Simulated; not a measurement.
# Nb2O5: As on a Nb site

What does As on a Nb site do to the electrons of Nb2O5 (C2/m host)? The defect is relaxed in a supercell and its densities are compared with the perfect crystal's.

Method: DFT PBE, scalar-relativistic, plane waves, PAW.

## Step 1: The structure to begin with

Symmetry: C2/m, No. 12, monoclinic system. The conventional cell has a = 13.007 Å, b = 3.859 Å, c = 4.019 Å, α = 90.00°, β = 90.84°, γ = 90.00°. Nb (site symmetry m) has 6 O at 1.80 to 2.22 Å in its first shell of neighbours. O (site symmetry m) is surrounded by 2 Nb at 1.80 to 2.22 Å. O (site symmetry 2/m) is surrounded by 2 Nb at 1.92 Å. Around O (site symmetry m) lie 3 Nb at 2.01 to 2.21 Å.

As a file:

```cif
data_structure
_symmetry_space_group_name_H-M 'C2/m'
_symmetry_Int_Tables_number 12
_cell_length_a 13.0075
_cell_length_b 3.8588
_cell_length_c 4.0186
_cell_angle_alpha 90.000
_cell_angle_beta 90.839
_cell_angle_gamma 90.000
_cell_volume 201.69
loop_
_atom_site_label
_atom_site_type_symbol
_atom_site_symmetry_multiplicity
_atom_site_Wyckoff_symbol
_atom_site_fract_x
_atom_site_fract_y
_atom_site_fract_z
_atom_site_occupancy
Nb1 Nb 4 i 0.35348 0.50000 0.93194 1
O1 O 4 i 0.35096 0.50000 0.48437 1
O2 O 2 a 0.00000 0.00000 0.00000 1
O3 O 4 i 0.18510 0.50000 0.00543 1
```

The runs take a perfect supercell of 42 atoms; the defect goes to fractional position (0.836, 0.543, 0.155).

## Step 2: The perfect supercell

Contents of input.yaml:

```yaml
crystal:
  lattice:
    - [-6.444901, -1.929412, -4.018187]
    - [6.562584, -1.929412, -4.018187]
    - [-0.117684, -7.717648, 8.036373]
  atoms:
    - { symbol: Nb, position: [0.835875, 0.542832, 0.155323] }
    - { symbol: Nb, position: [0.169207, 0.876166, 0.488657] }
    - { symbol: Nb, position: [0.502541, 0.209499, 0.32199] }
    - { symbol: Nb, position: [0.502541, 0.209499, 0.82199] }
    - { symbol: Nb, position: [0.835875, 0.542832, 0.655323] }
    - { symbol: Nb, position: [0.169207, 0.876166, 0.988657] }
    - { symbol: Nb, position: [0.830793, 0.123834, 0.011343] }
    - { symbol: Nb, position: [0.164125, 0.457168, 0.344677] }
    - { symbol: Nb, position: [0.497459, 0.790501, 0.17801] }
    - { symbol: Nb, position: [0.497459, 0.790501, 0.67801] }
    - { symbol: Nb, position: [0.830793, 0.123834, 0.511343] }
    - { symbol: Nb, position: [0.164125, 0.457168, 0.844677] }
    - { symbol: O, position: [0.98758, 0.689504, 0.080729] }
    - { symbol: O, position: [0.320914, 0.022837, 0.414062] }
    - { symbol: O, position: [0.654246, 0.356171, 0.247396] }
    - { symbol: O, position: [0.654246, 0.356171, 0.747396] }
    - { symbol: O, position: [0.98758, 0.689504, 0.580729] }
    - { symbol: O, position: [0.320914, 0.022837, 0.914062] }
    - { symbol: O, position: [0.679086, 0.977163, 0.085938] }
    - { symbol: O, position: [0.01242, 0.310496, 0.419271] }
    - { symbol: O, position: [0.345754, 0.643829, 0.252604] }
    - { symbol: O, position: [0.345754, 0.643829, 0.752604] }
    - { symbol: O, position: [0.679086, 0.977163, 0.585938] }
    - { symbol: O, position: [0.01242, 0.310496, 0.919271] }
    - { symbol: O, position: [0.0, 0.0, 0.0] }
    - { symbol: O, position: [0.333334, 0.333333, 0.333333] }
    - { symbol: O, position: [0.666666, 0.666667, 0.166667] }
    - { symbol: O, position: [0.666666, 0.666667, 0.666667] }
    - { symbol: O, position: [0.0, 0.0, 0.5] }
    - { symbol: O, position: [0.333334, 0.333333, 0.833333] }
    - { symbol: O, position: [0.313088, 0.683291, 0.000905] }
    - { symbol: O, position: [0.64642, 0.016625, 0.334239] }
    - { symbol: O, position: [0.979754, 0.349958, 0.167572] }
    - { symbol: O, position: [0.979754, 0.349958, 0.667572] }
    - { symbol: O, position: [0.313088, 0.683291, 0.500905] }
    - { symbol: O, position: [0.64642, 0.016625, 0.834239] }
    - { symbol: O, position: [0.35358, 0.983375, 0.165761] }
    - { symbol: O, position: [0.686912, 0.316709, 0.499095] }
    - { symbol: O, position: [0.020246, 0.650042, 0.332428] }
    - { symbol: O, position: [0.020246, 0.650042, 0.832428] }
    - { symbol: O, position: [0.35358, 0.983375, 0.665761] }
    - { symbol: O, position: [0.686912, 0.316709, 0.999095] }
basis:
  ecutwfc: 420
  fft_grid_basis: typed
kpoints:
  mp_grid: { grid: [2, 2, 1] }
hamiltonian:
  xc: pbe
  pseudopotentials: { kind: paw }
scf:
  occupations: { method: gaussian, width: 0.05 }
output:
  forces: true
  stress: false
  eigenvalues: true
  bader: false
  write_density: true
  volumetric_format: npy
```

Started as:

```sh
$ dft run input.yaml --threads 4 --pin off --max-ram 10240MiB --backend cpu --events-out ev --progress --plain --runs-dir out
```

The log of the run (excerpt; [...] marks lines left out):

```text
Warning: the atoms were moved onto the symmetric positions of the space group found under crystal.symmetry.tolerance 1.0e-5 (fractional; no operation is sought that the atoms, as they stand in a round, miss by more than twice it, and no atom is moved by as much as it), and the run uses [...]
Warning: RAYON_NUM_THREADS=4 ignored (pool sized by the plan → 4); use --threads N
[...]
Pseudopotentials: kind: paw
Pseudopotential: Nb, paw, valence charge 13, recommended cutoff 420 eV (normal), Nb.paw
Pseudopotential: O, paw, valence charge 6, recommended cutoff 420 eV (normal), O.paw
Functional definition: PBE
[...]
Crystal: 42 atoms, lattice volume = 605.062 Å³
Basis set: ecut = 420 eV, 11793 PW (Γ), exchange–correlation on 108×108×150 points (8 copies of the dense FFT grid, shifted against one another)
[...]
k-points: 4
[...]
SCF iter   1: F=—  HF=-71688.070566 eV  |F-HF|=—  |Δ(HF+E_count)|=         —  Δρ=3.98e-3  dr2=6.96e-2  ethr=1.77e-3  ⟨swp⟩=6.8  Hψ=3005  notcnv=0  defer=59
[...]
SCF iter   9: F=-71688.080667 eV  HF=-71688.080667 eV  |F-HF|=1.52e-8  |Δ(HF+E_count)|=   2.81e-7  Δρ=1.35e-6  dr2=1.31e-8  ethr=2.98e-11  ⟨swp⟩=8.2  Hψ=2999  notcnv=0
[...]
SCF converged after 9 iterations
Free energy (F): -71688.080667 eV
[...]
E sigma→0 (E₀):  -71688.080667 eV
Fermi energy:    7.115014 eV
[...]
--- Forces (eV/Å), atoms counted from 1 ---
  atom   1  Nb     0.07001445    -0.01208645    -0.36802409
  atom   2  Nb     0.07001445    -0.01208645    -0.36802409
  atom   3  Nb     0.07001445    -0.01208645    -0.36802409
  atom   4  Nb     0.07001445    -0.01208645    -0.36802409
  atom   5  Nb     0.07001445    -0.01208645    -0.36802409
  atom   6  Nb     0.07001445    -0.01208645    -0.36802409
  atom   7  Nb    -0.07001445     0.01208645     0.36802409
  atom   8  Nb    -0.07001445     0.01208645     0.36802409
[...]
--- Band table (eV) ---
[...]
```

It took 16 s on 4 threads of Arm Neoverse N1, shared host; peak memory 2.3 GiB.

(Continued in part 2 of 4.)
